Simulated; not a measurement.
# F₂H₃NSi: one molecule under many settings, part 2 of 2

Gaussian basis; the settings change from run to run.

**6. LC-wPBE/def2-SVP**

This run has unrestricted orbitals, high accuracy.

File in.yaml:

```yaml
crystal:
  periodic: [false, false, false]
  atoms:
    - {symbol: N, position_ang: [-0.499292, 0.899307, -0.153994]}
    - {symbol: Si, position_ang: [0.397241, -0.509314, 0.062312]}
    - {symbol: F, position_ang: [0.976348, -0.503222, 1.539114]}
    - {symbol: F, position_ang: [-0.444964, -1.855327, -0.031935]}
    - {symbol: H, position_ang: [-0.711420, 1.250252, -1.072541]}
    - {symbol: H, position_ang: [-1.130062, 1.253869, 0.545680]}
    - {symbol: H, position_ang: [1.473349, -0.603566, -0.934436]}
basis:
  gaussian: {orbitals: def2-SVP}
magnetization: {spin_polarized: true, initial_magnetization: 0}
hamiltonian: {xc: {name: LC-wPBE}}
accuracy: high
output: {forces: true}
```

Started as:

```console
dft run in.yaml --threads 2 --pin off --events-out ev --progress --plain --max-ram 22528MiB --backend cpu
```

The program printed:

```text
Functional definition: LC-wPBE
  name "LC-wPBE"
  cite "Vydrov & Scuseria, J. Chem. Phys. 125, 234109 (2006) doi:10.1063/1.2409292"
  cite "Heyd & Scuseria, J. Chem. Phys. 120, 7274 (2004) doi:10.1063/1.1668634"
  cite "Ernzerhof & Perdew, J. Chem. Phys. 109, 3313 (1998) doi:10.1063/1.476928"
  cite "Perdew, Burke & Ernzerhof, Phys. Rev. Lett. 77, 3865 (1996) doi:10.1103/PhysRevLett.77.3865"
  parent pbe
  parameter omega = 0.4/bohr
  exchange = pbe_x_sr(omega) + exact_x_lr(omega)
  correlation = pbe_c
1596 factors; integrals over basis functions are off by at most 3.4e-9 eV
425 factors; integrals over basis functions are off by at most 2.0e-9 eV
mean field evaluation 1: about -14835.3651 eV, gradient 3.7e1 eV
mean field evaluation 2: about -14836.4608 eV, gradient 3.4e1 eV
mean field evaluation 4: about -14840.1847 eV, gradient 1.1e0 eV
mean field evaluation 8: about -14840.1918 eV, gradient 8.3e-3 eV
mean field evaluation 16: about -14840.1918 eV, gradient 3.1e-6 eV
mean field -14840.19176971 eV, -545.3669884937 hartree, gradient 4.4e-8 eV, S^2 0.000000; 0 other end points of the search recorded, 0 dependent functions left out
the calculation of the forces begins
reference -14840.19176971 eV, -545.3669884937 hartree; 21, 21 occupied and 54, 54 virtual orbitals, 1596 factors
Total energy: -14840.19176971 eV, -545.3669884937 hartree
Atom 0 at    -0.499292     0.899307    -0.153994 Å, force    -0.006126     0.015480    -0.019519 eV/Å
Atom 1 at     0.397241    -0.509314     0.062312 Å, force     0.358171     0.596145    -0.790651 eV/Å
Atom 2 at     0.976348    -0.503222     1.539114 Å, force     0.391785    -0.000788     0.984584 eV/Å
Atom 3 at    -0.444964    -1.855327    -0.031935 Å, force    -0.574353    -0.859521    -0.065348 eV/Å
Atom 4 at    -0.711420     1.250252    -1.072541 Å, force    -0.041530     0.138798    -0.282186 eV/Å
Atom 5 at    -1.130062     1.253869     0.545680 Å, force    -0.177433     0.114338     0.228844 eV/Å
Atom 6 at     1.473349    -0.603566    -0.934436 Å, force     0.049486    -0.004451    -0.055724 eV/Å
Dipole moment:    -0.218651     0.409374    -0.283849 e Å
```

It took 6 s on 2 threads of AMD EPYC 7R13, shared host.

Largest force 1.060 eV/Å, dipole 2.61 D, ⟨S²⟩ 0.000.

**7. BLYP/6-31++G****

This run has multiplicity 3, D3(BJ) with three-body dispersion.

Edit in.yaml of step 6 so:

```diff
@@ -11,6 +11,5 @@
 basis:
-  gaussian: {orbitals: def2-SVP}
-magnetization: {spin_polarized: true, initial_magnetization: 0}
-hamiltonian: {xc: {name: LC-wPBE}}
-accuracy: high
+  gaussian: {orbitals: "6-31++G**"}
+magnetization: {spin_polarized: true, initial_magnetization: 2}
+hamiltonian: {xc: {name: BLYP}, dispersion: d3bjatm}
 output: {forces: true}
```

The command is unchanged.

The program printed:

```text
Functional definition: BLYP
  name "BLYP"
  cite "Becke, Phys. Rev. A 38, 3098 (1988) doi:10.1103/PhysRevA.38.3098"
  cite "Lee, Yang & Parr, Phys. Rev. B 37, 785 (1988) doi:10.1103/PhysRevB.37.785"
  parameter beta = 0.0042
  parameter a = 0.04918
  parameter b = 0.132
  parameter c = 0.2533
  parameter d = 0.349
  exchange = b88_x(beta = beta)
  correlation = lyp_c(a = a, b = b, c = c, d = d)
927 factors; their error is unknown
mean field evaluation 1: about -14829.5823 eV, gradient 6.1e1 eV
mean field evaluation 2: about -14755.6122 eV, gradient 1.2e2 eV
mean field evaluation 4: about -14836.3446 eV, gradient 4.2e1 eV
mean field evaluation 8: about -14846.9911 eV, gradient 3.5e0 eV
mean field evaluation 16: about -14847.0404 eV, gradient 7.4e-3 eV
mean field evaluation 32: about -14844.3787 eV, gradient 4.3e0 eV
mean field -14847.04043901 eV, -545.6186724482 hartree, gradient 1.6e-5 eV, S^2 2.001920; 4 other end points of the search recorded, 0 dependent functions left out
the calculation of the forces begins
reference -14847.04079422 eV, -545.6186855018 hartree; 22, 20 occupied and 76, 78 virtual orbitals, 927 factors
Total energy: -14847.26632733 eV, -545.6269736907 hartree
Atom 0 at    -0.499292     0.899307    -0.153994 Å, force    -0.870127     0.716531     0.105868 eV/Å
Atom 1 at     0.397241    -0.509314     0.062312 Å, force     3.113088    -2.966843    -0.564526 eV/Å
Atom 2 at     0.976348    -0.503222     1.539114 Å, force     0.572398     0.337218     1.198805 eV/Å
Atom 3 at    -0.444964    -1.855327    -0.031935 Å, force    -1.096516    -0.841194    -0.246119 eV/Å
Atom 4 at    -0.711420     1.250252    -1.072541 Å, force    -0.356534     1.301692    -2.739866 eV/Å
Atom 5 at    -1.130062     1.253869     0.545680 Å, force    -1.602598     1.384068     2.202346 eV/Å
Atom 6 at     1.473349    -0.603566    -0.934436 Å, force     0.240288     0.068528     0.043491 eV/Å
Dipole moment:     0.443759    -0.219921    -0.064230 e Å
```

Wall time 4.2 s (2 threads of AMD EPYC 7R13, shared host).

Largest force 4.337 eV/Å, dipole 2.40 D, ⟨S²⟩ 2.002.

**8. HSE06/6-31G***

This run has atoms shaken by 0.15 Å, D4 dispersion.

File in.yaml:

```yaml
crystal:
  periodic: [false, false, false]
  atoms:
    - {symbol: N, position_ang: [-0.534888, 0.828444, -0.320529]}
    - {symbol: Si, position_ang: [0.582453, -0.510882, -0.062887]}
    - {symbol: F, position_ang: [0.947094, -0.623523, 1.394280]}
    - {symbol: F, position_ang: [-0.579411, -1.851267, -0.141050]}
    - {symbol: H, position_ang: [-1.018524, 1.241357, -1.095531]}
    - {symbol: H, position_ang: [-0.993692, 1.038206, 0.759430]}
    - {symbol: H, position_ang: [1.490921, -0.709950, -0.968247]}
basis:
  gaussian: {orbitals: "6-31G*"}
hamiltonian: {xc: {name: HSE06}, dispersion: d4}
```

Same command.

The program printed:

```text
Functional definition: HSE06
  name "HSE06"
  cite "Heyd, Scuseria & Ernzerhof, J. Chem. Phys. 118, 8207 (2003) doi:10.1063/1.1564060"
  cite "Krukau, Vydrov, Izmaylov & Scuseria, J. Chem. Phys. 125, 224106 (2006) doi:10.1063/1.2404663"
  cite "Heyd & Scuseria, J. Chem. Phys. 120, 7274 (2004) doi:10.1063/1.1668634"
  cite "Ernzerhof & Perdew, J. Chem. Phys. 109, 3313 (1998) doi:10.1063/1.476928"
  cite "Perdew, Burke & Ernzerhof, Phys. Rev. Lett. 77, 3865 (1996) doi:10.1103/PhysRevLett.77.3865"
  parent pbe
  parameter a = 0.25
  parameter omega = 0.11/bohr
  # The whole range is PBE's own exchange, as in plane waves. The composition of these papers is wPBEh.
  exchange = pbe_x - a*pbe_x_sr(omega) + a*exact_x_sr(omega)
  correlation = pbe_c
647 factors; integrals over basis functions are off by at most 8.2e-4 eV
85 factors; integrals over basis functions are off by at most 3.1e-7 eV
mean field evaluation 1: about -14834.5208 eV, gradient 6.0e1 eV
mean field evaluation 2: about -14824.0606 eV, gradient 9.1e1 eV
mean field evaluation 4: about -14840.8800 eV, gradient 4.3e0 eV
mean field evaluation 8: about -14841.0748 eV, gradient 1.9e-1 eV
mean field evaluation 16: about -14841.0748 eV, gradient 2.2e-5 eV
mean field -14841.07484196 eV, -545.3994408002 hartree, gradient 2.2e-5 eV, S^2 0.000000; 0 other end points of the search recorded, 0 dependent functions left out
reference -14841.07487454 eV, -545.3994419975 hartree; 21, 21 occupied and 49, 49 virtual orbitals, 647 factors
Total energy: -14841.15928458 eV, -545.4025440091 hartree
```

Wall time 1.5 s (2 threads of AMD EPYC 7R13, shared host).

**9. r2SCAN50/6-31G***

Set apart from the defaults: density fitting with cc-pVTZ-jkfit, D3(BJ) with three-body dispersion, the search for lower states set to full.

File in.yaml:

```yaml
crystal:
  periodic: [false, false, false]
  atoms:
    - {symbol: N, position_ang: [-0.499292, 0.899307, -0.153994]}
    - {symbol: Si, position_ang: [0.397241, -0.509314, 0.062312]}
    - {symbol: F, position_ang: [0.976348, -0.503222, 1.539114]}
    - {symbol: F, position_ang: [-0.444964, -1.855327, -0.031935]}
    - {symbol: H, position_ang: [-0.711420, 1.250252, -1.072541]}
    - {symbol: H, position_ang: [-1.130062, 1.253869, 0.545680]}
    - {symbol: H, position_ang: [1.473349, -0.603566, -0.934436]}
basis:
  gaussian: {orbitals: "6-31G*", fitting: {mean_field: cc-pVTZ-jkfit}}
hamiltonian: {xc: {name: r2SCAN50}, dispersion: d3bjatm}
scf: {lower_state_search: full}
```

The command is unchanged.

The program printed:

```text
Functional definition: r2SCAN50
  name "r2SCAN50"
  cite "Bursch, Neugebauer, Ehlert & Grimme, J. Chem. Phys. 156, 134105 (2022) doi:10.1063/5.0086040"
  cite "Furness, Kaplan, Ning, Perdew & Sun, J. Phys. Chem. Lett. 11, 8208 (2020) doi:10.1021/acs.jpclett.0c02405"
  cite "Furness, Kaplan, Ning, Perdew & Sun, J. Phys. Chem. Lett. 11, 9248 (2020) doi:10.1021/acs.jpclett.0c03077"
  parent r2scan
  parameter a = 0.5
  parameter k0 = 0.174
  parameter k1 = 0.065
  parameter a1 = 4.9479
  exchange = (1 - a)*r2scan_x(k0 = k0, k1 = k1, a1 = a1) + a*exact_x
  correlation = r2scan_c
448 factors; integrals over basis functions are off by at most 9.4e-2 eV
mean field evaluation 1: about -14844.2267 eV, gradient 4.9e1 eV
mean field evaluation 2: about -14844.2296 eV, gradient 4.9e1 eV
mean field evaluation 4: about -14848.2858 eV, gradient 1.3e0 eV
mean field evaluation 8: about -14848.2903 eV, gradient 2.5e-2 eV
mean field -14848.29031146 eV, -545.6646044134 hartree, gradient 1.0e-5 eV, S^2 0.000000; 0 other end points of the search recorded, 0 dependent functions left out
reference -14848.29031695 eV, -545.6646046151 hartree; 21, 21 occupied and 49, 49 virtual orbitals, 448 factors
Total energy: -14848.32470893 eV, -545.6658684973 hartree
```

It took 2 s on 2 threads of AMD EPYC 7R13, shared host.

**10. wPBEh/STO-3G**

This run has atoms shaken by 0.08 Å.

File in.yaml:

```yaml
crystal:
  periodic: [false, false, false]
  atoms:
    - {symbol: N, position_ang: [-0.539172, 0.937900, -0.149038]}
    - {symbol: Si, position_ang: [0.282560, -0.568008, 0.045358]}
    - {symbol: F, position_ang: [1.025373, -0.503113, 1.496687]}
    - {symbol: F, position_ang: [-0.524104, -1.846945, 0.035025]}
    - {symbol: H, position_ang: [-0.703772, 1.125629, -1.054159]}
    - {symbol: H, position_ang: [-1.143147, 1.343080, 0.471622]}
    - {symbol: H, position_ang: [1.470962, -0.664440, -0.836252]}
basis:
  gaussian: {orbitals: STO-3G}
hamiltonian: {xc: {name: wPBEh}}
output: {forces: true}
```

Same command.

The program printed:

```text
Functional definition: wPBEh
  name "wPBEh"
  cite "Heyd, Scuseria & Ernzerhof, J. Chem. Phys. 118, 8207 (2003) doi:10.1063/1.1564060"
  cite "Krukau, Vydrov, Izmaylov & Scuseria, J. Chem. Phys. 125, 224106 (2006) doi:10.1063/1.2404663"
  cite "Heyd & Scuseria, J. Chem. Phys. 120, 7274 (2004) doi:10.1063/1.1668634"
  cite "Ernzerhof & Perdew, J. Chem. Phys. 109, 3313 (1998) doi:10.1063/1.476928"
  cite "Perdew, Burke & Ernzerhof, Phys. Rev. Lett. 77, 3865 (1996) doi:10.1103/PhysRevLett.77.3865"
  parent pbe
  parameter a = 0.25
  parameter omega = 0.11/bohr
  exchange = wpbe_x - a*pbe_x_sr(omega) + a*exact_x_sr(omega)
  correlation = pbe_c
346 factors; integrals over basis functions are off by at most 2.5e-5 eV
60 factors; integrals over basis functions are off by at most 1.9e-7 eV
mean field evaluation 1: about -14649.2660 eV, gradient 2.8e1 eV
mean field evaluation 2: about -14650.2248 eV, gradient 2.3e1 eV
mean field evaluation 4: about -14651.9306 eV, gradient 5.7e-1 eV
mean field evaluation 8: about -14651.9432 eV, gradient 1.3e-2 eV
mean field -14651.94322766 eV, -538.4489821727 hartree, gradient 2.8e-5 eV, S^2 0.000000; 0 other end points of the search recorded, 0 dependent functions left out
the calculation of the forces begins
reference -14651.94324485 eV, -538.4489828042 hartree; 21, 21 occupied and 6, 6 virtual orbitals, 346 factors
Total energy: -14651.94324485 eV, -538.4489828042 hartree
Atom 0 at    -0.539172     0.937900    -0.149038 Å, force     4.313717    -4.365083     1.904696 eV/Å
Atom 1 at     0.282560    -0.568008     0.045358 Å, force     4.669652     4.977457     1.045088 eV/Å
Atom 2 at     1.025373    -0.503113     1.496687 Å, force    -0.377710    -0.111030     0.440529 eV/Å
Atom 3 at    -0.524104    -1.846945     0.035025 Å, force    -3.176655    -4.367036    -0.251114 eV/Å
Atom 4 at    -0.703772     1.125629    -1.054159 Å, force    -1.456300     1.993707    -5.619659 eV/Å
Atom 5 at    -1.143147     1.343080     0.471622 Å, force    -2.878440     1.764648     2.857661 eV/Å
Atom 6 at     1.470962    -0.664440    -0.836252 Å, force    -1.094265     0.107337    -0.377201 eV/Å
Dipole moment:    -0.290360     0.056508    -0.250006 e Å
```

Run time: 0.81 s. Hardware: 2 threads of AMD EPYC 7R13, shared host.

Largest force 6.905 eV/Å, dipole 1.86 D.

**11. The runs in one table**

| level | charge | multiplicity | geometry | functions | energy (eV) | time |
| --- | --- | --- | --- | --- | --- | --- |
| BLYP/cc-pVTZ | 0 | 3 | relaxed | 166 | -14850.264 | 19 s |
| RPBE/def2-SVP | 0 | 1 | shaken | 75 | -14843.227 | 3.2 s |
| revPBE0/cc-pVTZ-DK | 0 | 3 | shaken | 166 | -14868.135 | 7 s |
| wPBEh/aug-cc-pVTZ | 0 | 1 | relaxed | 257 | -14848.850 | 8.6 s |
| LC-wPBE/def2-SVP | 0 | 1 | relaxed | 75 | -14840.192 | 6 s |
| BLYP/6-31++G** | 0 | 3 | relaxed | 98 | -14847.266 | 4.2 s |
| HSE06/6-31G* | 0 | 1 | shaken | 70 | -14841.159 | 1.5 s |
| r2SCAN50/6-31G* | 0 | 1 | relaxed | 70 | -14848.325 | 2 s |
| wPBEh/STO-3G | 0 | 1 | shaken | 27 | -14651.943 | 0.81 s |

**12. Outcome**

What follows sums up all 2 parts.

| quantity | value |
| --- | --- |
| runs | 9 |
| quickest | wPBEh/STO-3G, 0.81 s |
| slowest | BLYP/cc-pVTZ, 19 s |
| spread of total energies, same state and geometry | 8.7 eV |
| dipole, same state and geometry | 2.54 to 2.61 D |

BLYP/cc-pVTZ took 23 times as long as wPBEh/STO-3G. The jobs differ in tasks and options as well as level. At the PBE0-D4/def2-TZVP geometry and in the same state, runs without warnings or point charges leave forces up to 1.06 eV/Å (LC-wPBE/def2-SVP), against 10.6 eV/Å where the atoms were moved.
